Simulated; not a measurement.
# C3H10Si2: one molecule under many settings, part 2 of 2

Gaussian basis; the settings change from run to run. The steps go on from the part before.

## Step 6: rPW86-PBE/6-31G*

Options: multiplicity 3, density fitting with cc-pVTZ-jkfit.

in.yaml reads:

```yaml
crystal:
  periodic: [false, false, false]
  atoms:
    - {symbol: C, position_ang: [-2.024099, 0.028917, 0.328195]}
    - {symbol: Si, position_ang: [-0.177231, -0.022928, 0.046293]}
    - {symbol: Si, position_ang: [1.061828, -1.713915, 1.037202]}
    - {symbol: C, position_ang: [0.710891, 1.573037, -0.290770]}
    - {symbol: C, position_ang: [0.496153, 0.689458, -1.531272]}
    - {symbol: H, position_ang: [-2.258923, 0.131451, 1.389944]}
    - {symbol: H, position_ang: [-2.452867, 0.883033, -0.201050]}
    - {symbol: H, position_ang: [-2.505964, -0.879179, -0.040756]}
    - {symbol: H, position_ang: [0.956285, -1.680900, 2.522368]}
    - {symbol: H, position_ang: [0.622764, -3.062314, 0.582230]}
    - {symbol: H, position_ang: [2.489118, -1.526854, 0.658699]}
    - {symbol: H, position_ang: [1.736385, 1.703718, 0.038470]}
    - {symbol: H, position_ang: [0.142804, 2.498043, -0.257063]}
    - {symbol: H, position_ang: [1.386648, 0.264343, -1.982236]}
    - {symbol: H, position_ang: [-0.205793, 1.063391, -2.270854]}
basis:
  gaussian: {orbitals: "6-31G*", fitting: {mean_field: cc-pVTZ-jkfit}}
magnetization: {spin_polarized: true, initial_magnetization: 2}
hamiltonian: {xc: {name: rPW86-PBE}}
```

Command:

```bash
> dft run in.yaml --threads 4 --pin off --events-out ev --progress --plain --max-ram 10444MiB
```

Log:

```text
Functional definition: rPW86-PBE
  name "rPW86-PBE"
  cite "Murray, Lee & Langreth, J. Chem. Theory Comput. 5, 2754 (2009) doi:10.1021/ct900365q"
  cite "Perdew, Burke & Ernzerhof, Phys. Rev. Lett. 77, 3865 (1996) doi:10.1103/PhysRevLett.77.3865"
  parent pbe
  exchange = rpw86_x
  correlation = pbe_c
779 factors; integrals over basis functions are off by at most 1.3e-1 eV
mean field evaluation 1: about -19035.3246 eV, gradient 4.8e1 eV
mean field evaluation 2: about -19023.3709 eV, gradient 6.4e1 eV
mean field evaluation 4: about -19046.4784 eV, gradient 5.2e0 eV
mean field evaluation 8: about -19046.7141 eV, gradient 1.8e-1 eV
mean field evaluation 16: about -19046.7098 eV, gradient 1.5e-4 eV
mean field evaluation 32: about -19046.0053 eV, gradient 5.2e0 eV
mean field -19046.70984261 eV, -699.9536763923 hartree, gradient 4.9e-5 eV, S^2 2.005708; 6 other end points of the search recorded, 0 dependent functions left out
reference -19046.70996282 eV, -699.9536808098 hartree; 29, 27 occupied and 74, 76 virtual orbitals, 779 factors
Total energy: -19046.70996282 eV, -699.9536808098 hartree
```

Wall time 6.5 s (4 threads of AMD EPYC 7R13, shared host).

⟨S²⟩ 2.006.

## Step 7: B97/ANO-RCC-VTZP

Set apart from the defaults: atoms shaken by 0.15 Å, finite nuclei.

in.yaml reads:

```yaml
crystal:
  periodic: [false, false, false]
  atoms:
    - {symbol: C, position_ang: [-1.852127, -0.200400, 0.209205]}
    - {symbol: Si, position_ang: [-0.229533, 0.028181, 0.122718]}
    - {symbol: Si, position_ang: [1.157340, -1.549658, 0.963309]}
    - {symbol: C, position_ang: [0.754378, 1.318763, -0.212810]}
    - {symbol: C, position_ang: [0.542163, 0.647633, -1.445916]}
    - {symbol: H, position_ang: [-2.107533, 0.183549, 1.427038]}
    - {symbol: H, position_ang: [-2.572375, 1.038385, -0.418550]}
    - {symbol: H, position_ang: [-2.331177, -0.939404, -0.180495]}
    - {symbol: H, position_ang: [1.134662, -1.811250, 2.786303]}
    - {symbol: H, position_ang: [0.651482, -3.242604, 0.555553]}
    - {symbol: H, position_ang: [2.650915, -1.583454, 0.840071]}
    - {symbol: H, position_ang: [1.663016, 1.764830, 0.458977]}
    - {symbol: H, position_ang: [-0.001166, 2.621517, -0.278779]}
    - {symbol: H, position_ang: [1.341437, 0.107356, -1.988956]}
    - {symbol: H, position_ang: [-0.198643, 1.236304, -2.164292]}
basis:
  gaussian: {orbitals: ANO-RCC-VTZP, nuclear_model: gaussian}
hamiltonian: {xc: {name: B97}}
```

Same command.

Log, shortened:

```text
Functional definition: B97
  name "B97"
  cite "Becke, J. Chem. Phys. 107, 8554 (1997) doi:10.1063/1.475007"
[...]
      + integral(e_c_pw_opposite_spin*poly(b97_u_opposite, cos0, cos1, cos2))
1935 factors; their error is unknown
[...]
mean field -19054.37542905 eV, -700.2353814982 hartree, gradient 6.4e-5 eV, S^2 0.000000; 0 other end points of the search recorded, 0 dependent functions left out
reference -19054.37549251 eV, -700.2353838301 hartree; 28, 28 occupied and 270, 270 virtual orbitals, 1935 factors
Total energy: -19054.37549251 eV, -700.2353838301 hartree
Relativity: scalar
```

It took 12 s on 4 threads of AMD EPYC 7R13, shared host; peak memory 1 GiB.

## Step 8: wB97M-V/def2-mTZVPP

Options: high accuracy, the search for lower states set to full.

in.yaml reads:

```yaml
crystal:
  periodic: [false, false, false]
  atoms:
    - {symbol: C, position_ang: [-2.024099, 0.028917, 0.328195]}
    - {symbol: Si, position_ang: [-0.177231, -0.022928, 0.046293]}
    - {symbol: Si, position_ang: [1.061828, -1.713915, 1.037202]}
    - {symbol: C, position_ang: [0.710891, 1.573037, -0.290770]}
    - {symbol: C, position_ang: [0.496153, 0.689458, -1.531272]}
    - {symbol: H, position_ang: [-2.258923, 0.131451, 1.389944]}
    - {symbol: H, position_ang: [-2.452867, 0.883033, -0.201050]}
    - {symbol: H, position_ang: [-2.505964, -0.879179, -0.040756]}
    - {symbol: H, position_ang: [0.956285, -1.680900, 2.522368]}
    - {symbol: H, position_ang: [0.622764, -3.062314, 0.582230]}
    - {symbol: H, position_ang: [2.489118, -1.526854, 0.658699]}
    - {symbol: H, position_ang: [1.736385, 1.703718, 0.038470]}
    - {symbol: H, position_ang: [0.142804, 2.498043, -0.257063]}
    - {symbol: H, position_ang: [1.386648, 0.264343, -1.982236]}
    - {symbol: H, position_ang: [-0.205793, 1.063391, -2.270854]}
basis:
  gaussian: {orbitals: def2-mTZVPP}
hamiltonian: {xc: {name: wB97M-V}}
accuracy: high
scf: {lower_state_search: full}
output: {forces: true}
```

The command is unchanged.

Log, shortened:

```text
Functional definition: wB97M-V
  name "wB97M-V"
  cite "Mardirossian & Head-Gordon, J. Chem. Phys. 144, 214110 (2016) doi:10.1063/1.4952647"
  cite "Becke, J. Chem. Phys. 107, 8554 (1997) doi:10.1063/1.475007"
  cite "Vydrov & Van Voorhis, J. Chem. Phys. 133, 244103 (2010) doi:10.1063/1.3521275"
  # Of w^i u^j: cxij and so on, Table III.
[...]
  gx(w, u) = 1 - cx + cx01*u + cx10*w
  gss(w, u) = css00 + css04*u^4 + css10*w + css20*w^2 + css43*w^4*u^3
  gos(w, u) = cos00 + cos10*w + (cos20 + cos21*u)*w^2 + (cos60 + cos61*u)*w^6
[...]
      + integral(e_c_pw_mod_opposite_spin*gos(b97_w_opposite, b97_u_opposite)) + vv10(b, c)
3553 factors; integrals over basis functions are off by at most 2.9e-8 eV
572 factors; integrals over basis functions are off by at most 2.3e-9 eV
[...]
Atom 5 at    -2.258923     0.131451     1.389944 Å, force    -0.006869     0.003120    -0.027020 eV/Å
Atom 6 at    -2.452867     0.883033    -0.201050 Å, force    -0.005752    -0.018294     0.013551 eV/Å
Atom 7 at    -2.505964    -0.879179    -0.040756 Å, force     0.000109     0.026782     0.007287 eV/Å
Atom 8 at     0.956285    -1.680900     2.522368 Å, force     0.007173     0.004954    -0.160699 eV/Å
Atom 9 at     0.622764    -3.062314     0.582230 Å, force     0.042283     0.149439     0.042489 eV/Å
Atom 10 at     2.489118    -1.526854     0.658699 Å, force    -0.149519    -0.012037     0.034151 eV/Å
Atom 11 at     1.736385     1.703718     0.038470 Å, force    -0.012183     0.003592    -0.012872 eV/Å
Atom 12 at     0.142804     2.498043    -0.257063 Å, force     0.017889    -0.010133    -0.011352 eV/Å
Atom 13 at     1.386648     0.264343    -1.982236 Å, force    -0.009005     0.014522     0.002526 eV/Å
Atom 14 at    -0.205793     1.063391    -2.270854 Å, force     0.021756     0.005405     0.010350 eV/Å
Dipole moment:    -0.188379     0.022445     0.016584 e Å
```

Run time: 30 s. Hardware: 4 threads of AMD EPYC 7R13, shared host; peak memory 1.4 GiB.

Largest force 0.212 eV/Å, dipole 0.91 D.

## Step 9: RPBE/def2-SVPD

Options: density fitting with cc-pVTZ-jkfit, D3(BJ) dispersion.

Changes to in.yaml since step 8:

```diff
@@ -19,6 +19,4 @@
 basis:
-  gaussian: {orbitals: def2-mTZVPP}
-hamiltonian: {xc: {name: wB97M-V}}
-accuracy: high
-scf: {lower_state_search: full}
+  gaussian: {orbitals: def2-SVPD, fitting: {mean_field: cc-pVTZ-jkfit}}
+hamiltonian: {xc: {name: RPBE}, dispersion: d3bj}
 output: {forces: true}
```

Launched as before.

Log, shortened:

```text
Functional definition: RPBE
  name "RPBE"
  cite "Hammer, Hansen & Nørskov, Phys. Rev. B 59, 7413 (1999) doi:10.1103/PhysRevB.59.7413"
  cite "Perdew, Burke & Ernzerhof, Phys. Rev. Lett. 77, 3865 (1996) doi:10.1103/PhysRevLett.77.3865"
[...]
779 factors; integrals over basis functions are off by at most 1.3e-1 eV
[...]
mean field -19020.45237999 eV, -698.9887324391 hartree, gradient 7.4e-5 eV, S^2 0.000000; 0 other end points of the search recorded, 0 dependent functions left out
[...]
reference -19020.45243834 eV, -698.9887345832 hartree; 28, 28 occupied and 160, 160 virtual orbitals, 779 factors
Total energy: -19022.41715324 eV, -699.0609365240 hartree
Atom 0 at    -2.024099     0.028917     0.328195 Å, force     0.159255    -0.010326    -0.018848 eV/Å
Atom 1 at    -0.177231    -0.022928     0.046293 Å, force    -0.052721    -0.599972     0.434904 eV/Å
[...]
Atom 5 at    -2.258923     0.131451     1.389944 Å, force    -0.096468     0.049939     0.474497 eV/Å
Atom 6 at    -2.452867     0.883033    -0.201050 Å, force    -0.168558     0.383965    -0.242459 eV/Å
Atom 7 at    -2.505964    -0.879179    -0.040756 Å, force    -0.206923    -0.406266    -0.170328 eV/Å
Atom 8 at     0.956285    -1.680900     2.522368 Å, force    -0.023858     0.008254     0.304036 eV/Å
Atom 9 at     0.622764    -3.062314     0.582230 Å, force    -0.092046    -0.275257    -0.093837 eV/Å
Atom 10 at     2.489118    -1.526854     0.658699 Å, force     0.278335     0.044591    -0.079729 eV/Å
Atom 11 at     1.736385     1.703718     0.038470 Å, force     0.470451     0.040019     0.169970 eV/Å
Atom 12 at     0.142804     2.498043    -0.257063 Å, force    -0.285141     0.413461     0.031973 eV/Å
Atom 13 at     1.386648     0.264343    -1.982236 Å, force     0.407931    -0.219972    -0.194887 eV/Å
Atom 14 at    -0.205793     1.063391    -2.270854 Å, force    -0.347168     0.157548    -0.327092 eV/Å
Dipole moment:    -0.184461     0.070235    -0.018142 e Å
```

Run time: 1.5 s. Hardware: 4 threads of AMD EPYC 7R13, shared host.

Largest force 0.743 eV/Å, dipole 0.95 D.

## Step 10: wB97X-V/cc-pVDZ

Set apart from the defaults: the search for lower states set to light.

Changes to in.yaml since step 9:

```diff
@@ -19,4 +19,5 @@
 basis:
-  gaussian: {orbitals: def2-SVPD, fitting: {mean_field: cc-pVTZ-jkfit}}
-hamiltonian: {xc: {name: RPBE}, dispersion: d3bj}
+  gaussian: {orbitals: cc-pVDZ}
+hamiltonian: {xc: {name: wB97X-V}}
+scf: {lower_state_search: light}
 output: {forces: true}
```

Launched as before.

Log, shortened:

```text
Functional definition: wB97X-V
  name "wB97X-V"
  cite "Mardirossian & Head-Gordon, Phys. Chem. Chem. Phys. 16, 9904 (2014) doi:10.1039/C3CP54374A"
  cite "Becke, J. Chem. Phys. 107, 8554 (1997) doi:10.1063/1.475007"
  cite "Vydrov & Van Voorhis, J. Chem. Phys. 133, 244103 (2010) doi:10.1063/1.3521275"
[...]
      + integral(e_c_pw_opposite_spin*poly(b97_u_opposite, cos0, cos1)) + vv10(b, c)
1189 factors; integrals over basis functions are off by at most 1.4e-3 eV
443 factors; integrals over basis functions are off by at most 7.6e-6 eV
[...]
mean field -19025.17073192 eV, -699.1621286742 hartree, gradient 2.5e-5 eV, S^2 0.000000; 0 other end points of the search recorded, 0 dependent functions left out
[...]
reference -19025.17072975 eV, -699.1621285945 hartree; 28, 28 occupied and 100, 100 virtual orbitals, 1189 factors
Total energy: -19025.17072975 eV, -699.1621285945 hartree
[...]
Atom 5 at    -2.258923     0.131451     1.389944 Å, force    -0.078249     0.035513     0.343873 eV/Å
Atom 6 at    -2.452867     0.883033    -0.201050 Å, force    -0.142493     0.273097    -0.168699 eV/Å
Atom 7 at    -2.505964    -0.879179    -0.040756 Å, force    -0.157416    -0.293455    -0.120819 eV/Å
Atom 8 at     0.956285    -1.680900     2.522368 Å, force    -0.018183     0.014589     0.185476 eV/Å
Atom 9 at     0.622764    -3.062314     0.582230 Å, force    -0.061066    -0.164102    -0.065181 eV/Å
Atom 10 at     2.489118    -1.526854     0.658699 Å, force     0.182296     0.028776    -0.051952 eV/Å
Atom 11 at     1.736385     1.703718     0.038470 Å, force     0.381236     0.044554     0.113454 eV/Å
Atom 12 at     0.142804     2.498043    -0.257063 Å, force    -0.203990     0.331397     0.000971 eV/Å
Atom 13 at     1.386648     0.264343    -1.982236 Å, force     0.334145    -0.151750    -0.162024 eV/Å
Atom 14 at    -0.205793     1.063391    -2.270854 Å, force    -0.248996     0.145532    -0.259895 eV/Å
Dipole moment:    -0.191589     0.044187     0.001659 e Å
```

It took 4.7 s on 4 threads of AMD EPYC 7R13, shared host.

Largest force 0.401 eV/Å, dipole 0.94 D.

## Step 11: The runs in one table

```tsv
level	charge	multiplicity	geometry	functions	energy (eV)	time
BHLYP/6-31G	0	1	relaxed	73	-19023.145	0.85 s
wB97/cc-pVTZ	0	1	shaken	298	-19026.645	5.5 s
rPW86-PBE/def2-TZVPP	0	1	relaxed	317	-19055.035	29 s
SPW92/6-31G*	0	1	relaxed, point charge	103	-18963.466	2.1 s
rPW86-PBE/6-31G*	0	3	relaxed	103	-19046.710	6.5 s
B97/ANO-RCC-VTZP	0	1	shaken	298	-19054.375	12 s
wB97M-V/def2-mTZVPP	0	1	relaxed	161	-19026.624	30 s
RPBE/def2-SVPD	0	1	relaxed	188	-19022.417	1.5 s
wB97X-V/cc-pVDZ	0	1	relaxed	128	-19025.171	4.7 s
```

## Step 12: Results

What follows sums up all 2 parts.

```
                                         quantity                      value
                                             runs                          9
                                         quickest        BHLYP/6-31G, 0.85 s
                                          slowest  wB97M-V/def2-mTZVPP, 30 s
spread of total energies, same state and geometry                    32.6 eV
                  dipole, same state and geometry             0.89 to 0.98 D
```

What this shows: wB97M-V/def2-mTZVPP took 35 times as long as BHLYP/6-31G. The jobs differ in tasks and options as well as level. The totals spread over 33 eV; they can't be compared across methods or bases. At the PBE0-D4/def2-TZVP geometry and in the same state, the sound runs without point charges leave forces up to 1.03 eV/Å (BHLYP/6-31G), against 7.6 eV/Å where the atoms were moved. At that geometry and state the dipole changes by 10 % between the lowest and highest value.
